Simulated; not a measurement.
# BGeHCl (quartet): one geometry, many settings at a displaced geometry (v2)

Aim: run BGeHCl (quartet) at one geometry under a spread of methods and options, and see what each costs and gives.

Method: the settings change from run to run; program: unnamed code, Gaussian basis.

25 further runs of the same task are left out: 9 that didn't finish, 16 set aside as unsound or not needed.

**1. The system**

The geometry is a PBE0/def2-TZVP stationary point (not a proven minimum) with its atoms shifted at random (size 0.100 Å). No spin-orbit coupling is included. The filled d shell of Ge may be among the frozen orbitals whatever the setting's name suggests; the logs give the count.

4 atoms, charge 0, spin multiplicity 4.

Atoms are counted from 1 here; the program's logs count them from 0.

Bond lengths: Cl1–B2 1.727 Å, B2–Ge3 2.030 Å, Ge3–H4 1.505 Å. Angles: Cl1–B2–Ge3 121.5°, B2–Ge3–H4 123.8°.

**2. CCSD(T) on ROHF/cc-pVDZ**

File in.yaml:

```yaml
crystal:
  periodic: [false, false, false]
  atoms:
    - {symbol: Cl, position_ang: [0.068370, -0.087297, 2.157667]}
    - {symbol: B, position_ang: [-0.096504, 0.814473, 0.694379]}
    - {symbol: Ge, position_ang: [-0.019884, -0.087766, -1.122749]}
    - {symbol: H, position_ang: [0.063225, 0.659718, -2.426919]}
basis:
  gaussian: {orbitals: cc-pVDZ}
magnetization: {spin_polarized: false, initial_magnetization: 3}
correlation: {method: ccsd_t, electrons: valence}
```

Run with:

```sh
$ dft run in.yaml --threads 1 --pin off --events-out ev --progress --plain --max-ram 2393MiB
```

What it wrote, cut to the lines that bear on the results:

```text
Functional definition: HF
  name "HF"
  cite "Fock, Z. Phys. 61, 126 (1930) doi:10.1007/BF01340294"
  parent pbe
[...]
698 factors; integrals over basis functions are off by at most 1.1e-3 eV
[...]
mean field -69661.77432555 eV, -2560.0229880174 hartree, gradient 1.6e-6 eV, S^2 3.750000; 1 other end points of the search recorded, 0 dependent functions left out
[...]
determinant -69661.77432555 eV, -2560.0229880174 hartree, with singles and doubles -69670.15799555 eV, -2560.3310822072 hartree
determinant -69659.78296851 eV, -2559.9498069961 hartree, with singles and doubles -69668.36496166 eV, -2560.2651894271 hartree
15 core orbitals not correlated: weight in the atoms' cores, before any rotation towards them, 1.000 or more for the frozen orbitals, at most 0.000 for the correlated occupied ones
reference -69661.77432555 eV, -2560.0229880174 hartree; 14, 11 occupied and 35, 38 virtual orbitals, 698 factors
second order -7.38146173 eV of doubles, -0.05906534 eV of singles
cycle   1  -8.38358927 eV  change    8.1e-5 eV  update   1.3e-3
[...]
cycle   8  -8.38395391 eV  change    1.1e-5 eV  update   8.9e-6
perturbative correction -0.27027107 eV, -0.0099322786 hartree
Total energy: -69670.42855053 eV, -2560.3410249195 hartree
```

Run time: 7.5 s. Hardware: 1 thread of Intel Xeon Platinum 8488C, shared host.

From the report: correlation -8.6542 eV; T1 0.019; largest double amplitude 0.04.

**3. MRCISD+Q(5,6)/STO-3G**

Changes to in.yaml since step 2:

```diff
@@ -8,4 +8,5 @@
 basis:
-  gaussian: {orbitals: cc-pVDZ}
+  gaussian: {orbitals: STO-3G}
 magnetization: {spin_polarized: false, initial_magnetization: 3}
-correlation: {method: ccsd_t, electrons: valence}
+correlation: {method: fic_mrcisd_q, electrons: all, active_space: {window: {electrons: 5, orbitals: 6}}}
+accuracy: high
```

Same command.

What it wrote, cut to the lines that bear on the results:

```text
Functional definition: HF
  name "HF"
  cite "Fock, Z. Phys. 61, 126 (1930) doi:10.1007/BF01340294"
  parent pbe
[...]
506 factors; integrals over basis functions are off by at most 5.0e-9 eV
[...]
mean field -68876.74523374 eV, -2531.1737010054 hartree, gradient 9.9e-9 eV, S^2 3.750000; 0 other end points of the search recorded, 0 dependent functions left out
reference -68876.74523374 eV, -2531.1737010054 hartree; 29, 26 occupied and 4, 7 virtual orbitals, 506 factors
state -68877.33161143 eV, -2531.1952499879 hartree
contracted CI cycle   1: correlation 0.00000000 eV, 0.0000000000 hartree, residual 7.76e0 eV
contracted CI cycle   2: correlation -1.26632175 eV, -0.0465364661 hartree, residual 2.13e0 eV
contracted CI cycle   3: correlation -1.36694780 eV, -0.0502344051 hartree, residual 5.87e-1 eV
contracted CI cycle   4: correlation -1.37321394 eV, -0.0504646813 hartree, residual 1.97e-1 eV
contracted CI cycle   5: correlation -1.37383876 eV, -0.0504876434 hartree, residual 6.92e-2 eV
contracted CI cycle   6: correlation -1.37393589 eV, -0.0504912125 hartree, residual 2.93e-2 eV
contracted CI cycle   7: correlation -1.37395067 eV, -0.0504917558 hartree, residual 1.37e-2 eV
contracted CI cycle   8: correlation -1.37395378 eV, -0.0504918700 hartree, residual 5.45e-3 eV
contracted CI cycle   9: correlation -1.37395434 eV, -0.0504918905 hartree, residual 2.47e-3 eV
contracted CI cycle  10: correlation -1.37395444 eV, -0.0504918943 hartree, residual 8.98e-4 eV
contracted CI cycle  11: correlation -1.37395445 eV, -0.0504918948 hartree, residual 3.29e-4 eV
contracted CI cycle  12: correlation -1.37395445 eV, -0.0504918949 hartree, residual 1.31e-4 eV
contracted CI cycle  13: correlation -1.37395445 eV, -0.0504918949 hartree, residual 4.85e-5 eV
state -68877.33161143 eV, -2531.1952499879 hartree; corrected -68878.76684426 eV, -2531.2479938216 hartree
Total energy: -68878.76684426 eV, -2531.2479938216 hartree
```

It took 1.7 s on 1 thread of Intel Xeon Platinum 8488C, shared host.

From the report: 90 determinants; active occupations 1.97, 1.00, 0.99, 0.99, 0.02, 0.02.

**4. CCSD(T) on ROHF/6-31G**

Changes to in.yaml since step 3:

```diff
@@ -8,5 +8,4 @@
 basis:
-  gaussian: {orbitals: STO-3G}
+  gaussian: {orbitals: 6-31G}
 magnetization: {spin_polarized: false, initial_magnetization: 3}
-correlation: {method: fic_mrcisd_q, electrons: all, active_space: {window: {electrons: 5, orbitals: 6}}}
-accuracy: high
+correlation: {method: ccsd_t, electrons: outside_noble_gas}
```

Launched as before.

What it wrote, cut to the lines that bear on the results:

```text
Functional definition: HF
  name "HF"
  cite "Fock, Z. Phys. 61, 126 (1930) doi:10.1007/BF01340294"
  parent pbe
[...]
548 factors; integrals over basis functions are off by at most 4.9e-4 eV
[...]
mean field -69651.73065865 eV, -2559.6538900668 hartree, gradient 2.0e-6 eV, S^2 3.750000; 1 other end points of the search recorded, 0 dependent functions left out
[...]
determinant -69651.73065865 eV, -2559.6538900668 hartree, with singles and doubles -69655.40828234 eV, -2559.7890402444 hartree
determinant -69649.76050226 eV, -2559.5814881547 hartree, with singles and doubles -69653.60094567 eV, -2559.7226218471 hartree
20 core orbitals not correlated: weight in the atoms' cores, before any rotation towards them, 0.998 or more for the frozen orbitals, at most 0.001 for the correlated occupied ones
reference -69651.73065865 eV, -2559.6538900668 hartree; 9, 6 occupied and 24, 27 virtual orbitals, 548 factors
second order -2.95928374 eV of doubles, -0.02999520 eV of singles
cycle   1  -3.67774475 eV  change   -1.2e-4 eV  update   1.0e-3
[...]
cycle   8  -3.67782820 eV  change    1.6e-5 eV  update   1.0e-5
perturbative correction -0.11318610 eV, -0.0041595126 hartree
Total energy: -69655.52167295 eV, -2559.7932072727 hartree
```

Run time: 2 s. Hardware: 1 thread of Intel Xeon Platinum 8488C, shared host.

From the report: correlation -3.7910 eV; T1 0.024; largest double amplitude 0.03.

**5. All runs side by side**

```
                  level         correlated  functions  energy (eV)   time
CCSD(T) on ROHF/cc-pVDZ            valence         64  -69670.4286  7.5 s
   MRCISD+Q(5,6)/STO-3G                all         33  -68878.7668  1.7 s
  CCSD(T) on ROHF/6-31G  outside noble gas         53  -69655.5217    2 s
```

**6. Summary of results**

| quantity | value |
| --- | --- |
| runs | 3 |
| quickest | MRCISD+Q(5,6)/STO-3G, 1.7 s |
| slowest | CCSD(T) on ROHF/cc-pVDZ, 7.5 s |

What this shows: Total energies in different bases, with other cores or another treatment of relativity can't be set against each other. CCSD(T) on ROHF/cc-pVDZ took 5 times as long as MRCISD+Q(5,6)/STO-3G; the jobs differ in more than the method.
